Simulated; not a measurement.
# CH4F2O2Sn: one molecule under many settings, part 2 of 2

Gaussian basis; the settings change from run to run. Earlier steps stand in the parts before.

## Step 7: LC-wPBE/def2-TZVPP

in.yaml reads:

```yaml
crystal:
  periodic: [false, false, false]
  atoms:
    - {symbol: C, position_ang: [-0.221377, -1.747878, 0.213839]}
    - {symbol: O, position_ang: [-0.437262, -0.567080, 0.972632]}
    - {symbol: Sn, position_ang: [-0.145828, 1.165053, 0.197914]}
    - {symbol: O, position_ang: [1.600525, 1.320797, -0.610311]}
    - {symbol: F, position_ang: [-1.437463, 1.593098, -1.131453]}
    - {symbol: F, position_ang: [-0.398146, 2.433919, 1.575782]}
    - {symbol: H, position_ang: [-0.359752, -2.589842, 0.894606]}
    - {symbol: H, position_ang: [-0.942263, -1.842793, -0.604627]}
    - {symbol: H, position_ang: [0.792608, -1.797302, -0.195913]}
    - {symbol: H, position_ang: [1.632160, 1.980825, -1.309573]}
basis:
  gaussian: {orbitals: def2-TZVPP}
hamiltonian: {xc: {name: LC-wPBE}}
```

Run with:

```
> dft run in.yaml --threads 2 --pin off --events-out ev --progress --plain --max-ram 32768MiB --backend cpu
```

The program printed, shortened:

```text
Functional definition: LC-wPBE
  name "LC-wPBE"
  cite "Vydrov & Scuseria, J. Chem. Phys. 125, 234109 (2006) doi:10.1063/1.2409292"
  cite "Heyd & Scuseria, J. Chem. Phys. 120, 7274 (2004) doi:10.1063/1.1668634"
  cite "Ernzerhof & Perdew, J. Chem. Phys. 109, 3313 (1998) doi:10.1063/1.476928"
  cite "Perdew, Burke & Ernzerhof, Phys. Rev. Lett. 77, 3865 (1996) doi:10.1103/PhysRevLett.77.3865"
  parent pbe
[...]
1418 factors; their error is unknown
431 factors; integrals over basis functions are off by at most 1.5e-5 eV
[...]
mean field -16463.67589346 eV, -605.0289296043 hartree, gradient 4.0e-5 eV, S^2 0.000000; 0 other end points of the search recorded, 0 dependent functions left out
reference -16463.67589347 eV, -605.0289296046 hartree; 33, 33 occupied and 228, 228 virtual orbitals, 1418 factors
Total energy: -16463.67589347 eV, -605.0289296046 hartree
```

It took 4.2 s on 2 threads of AMD EPYC 7R13, shared host.

## Step 8: r2SCAN50/def2-SVP

Set apart from the defaults: D4 dispersion, the search for lower states set to full.

Changes to in.yaml since step 7:

```diff
@@ -14,3 +14,5 @@
 basis:
-  gaussian: {orbitals: def2-TZVPP}
-hamiltonian: {xc: {name: LC-wPBE}}
+  gaussian: {orbitals: def2-SVP}
+hamiltonian: {xc: {name: r2SCAN50}, dispersion: d4}
+scf: {lower_state_search: full}
+output: {forces: true}
```

Same command.

The program printed, shortened:

```text
Functional definition: r2SCAN50
  name "r2SCAN50"
  cite "Bursch, Neugebauer, Ehlert & Grimme, J. Chem. Phys. 156, 134105 (2022) doi:10.1063/5.0086040"
  cite "Furness, Kaplan, Ning, Perdew & Sun, J. Phys. Chem. Lett. 11, 8208 (2020) doi:10.1021/acs.jpclett.0c02405"
  cite "Furness, Kaplan, Ning, Perdew & Sun, J. Phys. Chem. Lett. 11, 9248 (2020) doi:10.1021/acs.jpclett.0c03077"
  parent r2scan
[...]
1204 factors; integrals over basis functions are off by at most 1.6e-3 eV
[...]
mean field -16447.16480026 eV, -604.4221581210 hartree, gradient 6.0e-5 eV, S^2 0.000000; 0 other end points of the search recorded, 0 dependent functions left out
[...]
reference -16447.16480783 eV, -604.4221583991 hartree; 33, 33 occupied and 83, 83 virtual orbitals, 1204 factors
Total energy: -16447.23112921 eV, -604.4245956648 hartree
Atom 0 at    -0.221377    -1.747878     0.213839 Å, force    -0.130283     0.422165     0.439208 eV/Å
Atom 1 at    -0.437262    -0.567080     0.972632 Å, force     0.134275    -0.479403    -0.524248 eV/Å
Atom 2 at    -0.145828     1.165053     0.197914 Å, force     0.029972    -0.052294     0.080832 eV/Å
Atom 3 at     1.600525     1.320797    -0.610311 Å, force    -0.165989     0.341001    -0.327135 eV/Å
Atom 4 at    -1.437463     1.593098    -1.131453 Å, force     0.076106    -0.017503     0.056178 eV/Å
Atom 5 at    -0.398146     2.433919     1.575782 Å, force    -0.007826     0.038743    -0.025972 eV/Å
Atom 6 at    -0.359752    -2.589842     0.894606 Å, force     0.015341     0.020581    -0.078680 eV/Å
Atom 7 at    -0.942263    -1.842793    -0.604627 Å, force     0.029497     0.009630     0.046133 eV/Å
Atom 8 at     0.792608    -1.797302    -0.195913 Å, force    -0.044844     0.022417     0.027334 eV/Å
Atom 9 at     1.632160     1.980825    -1.309573 Å, force     0.063750    -0.305337     0.306349 eV/Å
Dipole moment:     0.275031    -0.336666    -0.415846 e Å
```

It took 4.6 s on 2 threads of AMD EPYC 7R13, shared host.

Largest force 0.723 eV/Å, dipole 2.89 D.

## Step 9: r2SCAN0/def2-SVPD

Options: atoms shaken by 0.03 Å, a point charge of -1.00 e beside it.

in.yaml reads:

```yaml
crystal:
  periodic: [false, false, false]
  atoms:
    - {symbol: C, position_ang: [-0.184692, -1.718787, 0.208030]}
    - {symbol: O, position_ang: [-0.418778, -0.546853, 0.955205]}
    - {symbol: Sn, position_ang: [-0.103314, 1.183631, 0.142307]}
    - {symbol: O, position_ang: [1.613315, 1.333112, -0.622749]}
    - {symbol: F, position_ang: [-1.430089, 1.569497, -1.122496]}
    - {symbol: F, position_ang: [-0.392481, 2.374186, 1.570247]}
    - {symbol: H, position_ang: [-0.377236, -2.611512, 0.819403]}
    - {symbol: H, position_ang: [-0.903206, -1.831776, -0.621974]}
    - {symbol: H, position_ang: [0.789207, -1.808289, -0.182293]}
    - {symbol: H, position_ang: [1.611627, 1.999844, -1.347939]}
basis:
  gaussian: {orbitals: def2-SVPD, point_charges: [{charge: -1.00, position_ang: [5.375, 0.321, -0.571]}]}
hamiltonian: {xc: {name: r2SCAN0}}
output: {forces: true}
```

The command is unchanged.

The program printed, shortened:

```text
Functional definition: r2SCAN0
  name "r2SCAN0"
  cite "Bursch, Neugebauer, Ehlert & Grimme, J. Chem. Phys. 156, 134105 (2022) doi:10.1063/5.0086040"
  cite "Furness, Kaplan, Ning, Perdew & Sun, J. Phys. Chem. Lett. 11, 8208 (2020) doi:10.1021/acs.jpclett.0c02405"
  cite "Furness, Kaplan, Ning, Perdew & Sun, J. Phys. Chem. Lett. 11, 9248 (2020) doi:10.1021/acs.jpclett.0c03077"
  parent r2scan
[...]
1580 factors; their error is unknown
[...]
mean field -16450.44133311 eV, -604.5425684820 hartree, gradient 5.2e-5 eV, S^2 0.000000; 0 other end points of the search recorded, 0 dependent functions left out
[...]
reference -16450.44134721 eV, -604.5425690003 hartree; 33, 33 occupied and 143, 143 virtual orbitals, 1580 factors
Total energy: -16450.44134721 eV, -604.5425690003 hartree
Atom 0 at    -0.184692    -1.718787     0.208030 Å, force    -1.953167    -0.467223     0.231354 eV/Å
Atom 1 at    -0.418778    -0.546853     0.955205 Å, force     0.002904    -0.327021    -0.057398 eV/Å
Atom 2 at    -0.103314     1.183631     0.142307 Å, force     0.298573    -1.235030     1.191824 eV/Å
Atom 3 at     1.613315     1.333112    -0.622749 Å, force     0.773717     1.155593    -1.580557 eV/Å
Atom 4 at    -1.430089     1.569497    -1.122496 Å, force    -1.140234     0.380422    -1.028678 eV/Å
Atom 5 at    -0.392481     2.374186     1.570247 Å, force    -0.278136     0.694671     0.667557 eV/Å
Atom 6 at    -0.377236    -2.611512     0.819403 Å, force     0.126123     0.301967     0.357202 eV/Å
Atom 7 at    -0.903206    -1.831776    -0.621974 Å, force     0.095043     0.261904    -0.056863 eV/Å
Atom 8 at     0.789207    -1.808289    -0.182293 Å, force     1.637610     0.119889    -0.504286 eV/Å
Atom 9 at     1.611627     1.999844    -1.347939 Å, force     0.454087    -0.888463     0.819556 eV/Å
Dipole moment:     0.572651    -0.241582    -0.507414 e Å
```

It took 7.5 s on 2 threads of AMD EPYC 7R13, shared host.

Largest force 2.105 eV/Å, dipole 3.85 D.

## Step 10: wB97X/def2-TZVPP

Options: charge +1, multiplicity 2, high accuracy.

in.yaml reads:

```yaml
crystal:
  periodic: [false, false, false]
  atoms:
    - {symbol: C, position_ang: [-0.221377, -1.747878, 0.213839]}
    - {symbol: O, position_ang: [-0.437262, -0.567080, 0.972632]}
    - {symbol: Sn, position_ang: [-0.145828, 1.165053, 0.197914]}
    - {symbol: O, position_ang: [1.600525, 1.320797, -0.610311]}
    - {symbol: F, position_ang: [-1.437463, 1.593098, -1.131453]}
    - {symbol: F, position_ang: [-0.398146, 2.433919, 1.575782]}
    - {symbol: H, position_ang: [-0.359752, -2.589842, 0.894606]}
    - {symbol: H, position_ang: [-0.942263, -1.842793, -0.604627]}
    - {symbol: H, position_ang: [0.792608, -1.797302, -0.195913]}
    - {symbol: H, position_ang: [1.632160, 1.980825, -1.309573]}
basis:
  gaussian: {orbitals: def2-TZVPP}
total_charge: 1
magnetization: {spin_polarized: true, initial_magnetization: 1}
hamiltonian: {xc: {name: wB97X}}
accuracy: high
```

Same command.

The program printed, shortened:

```text
Functional definition: wB97X
  name "wB97X"
  cite "Chai & Head-Gordon, J. Chem. Phys. 128, 084106 (2008) doi:10.1063/1.2834918"
  cite "Becke, J. Chem. Phys. 107, 8554 (1997) doi:10.1063/1.475007"
[...]
  # The coefficients of nought are those of the uniform gas.
[...]
      + exact_x_lr(omega)
[...]
      + integral(e_c_pw_opposite_spin*poly(b97_u_opposite, 1, cos1, cos2, cos3, cos4))
4711 factors; integrals over basis functions are off by at most 1.3e-7 eV
525 factors; integrals over basis functions are off by at most 2.2e-9 eV
[...]
mean field -16456.06737654 eV, -604.7493217647 hartree, gradient 4.5e-8 eV, S^2 0.755295; 2 other end points of the search recorded, 0 dependent functions left out
reference -16456.06737183 eV, -604.7493215918 hartree; 33, 32 occupied and 228, 229 virtual orbitals, 4711 factors
Total energy: -16456.06737183 eV, -604.7493215918 hartree
```

Run time: 2.8 min. Hardware: 2 threads of AMD EPYC 7R13, shared host; peak memory 3.3 GiB.

⟨S²⟩ 0.755.

## Step 11: All runs side by side

| level | charge | multiplicity | geometry | functions | energy (eV) | time |
| --- | --- | --- | --- | --- | --- | --- |
| HSE06/ANO-RCC-VTZP | 0 | 1 | relaxed | 274 | -178696.797 | 77 s |
| wB97X-V/def2-mTZVP | 0 | 1 | scaled | 153 | -16460.523 | 7 s |
| PBE0/def2-SVPD | 0 | 1 | relaxed | 176 | -16445.198 | 2.2 s |
| B3LYP/STO-3G | 1 | 2 | relaxed | 56 | -172798.859 | 25 s |
| wB97/x2c-TZVPPall | 0 | 1 | relaxed | 271 | -178734.670 | 5 s |
| LC-wPBE/def2-TZVPP | 0 | 1 | relaxed | 261 | -16463.676 | 4.2 s |
| r2SCAN50/def2-SVP | 0 | 1 | relaxed | 116 | -16447.231 | 4.6 s |
| r2SCAN0/def2-SVPD | 0 | 1 | shaken, point charge | 176 | -16450.441 | 7.5 s |
| wB97X/def2-TZVPP | 1 | 2 | relaxed | 261 | -16456.067 | 2.8 min |

## Step 12: Outcome

The summary covers parts 1 to 2.

```
                                         quantity                      value
                                             runs                          9
                                         quickest      PBE0/def2-SVPD, 2.2 s
                                          slowest  wB97X/def2-TZVPP, 2.8 min
spread of total energies, same state and geometry                162289.5 eV
                  dipole, same state and geometry             2.67 to 2.89 D
```

In words: Run time spans a factor of 77, from PBE0/def2-SVPD to wB97X/def2-TZVPP. The jobs differ in tasks and options as well as level. The totals spread over 162289 eV; they can't be compared across methods or bases. Some of these runs are scalar-relativistic and others not, which shifts the totals of all-electron atoms past neon by eV; core potentials, where a basis has them, take the core out of the total altogether. At the PBE0-D4/def2-TZVP geometry and in the same state, runs without warnings or point charges leave forces up to 0.72 eV/Å (r2SCAN50/def2-SVP), against 3.9 eV/Å where the atoms were moved.
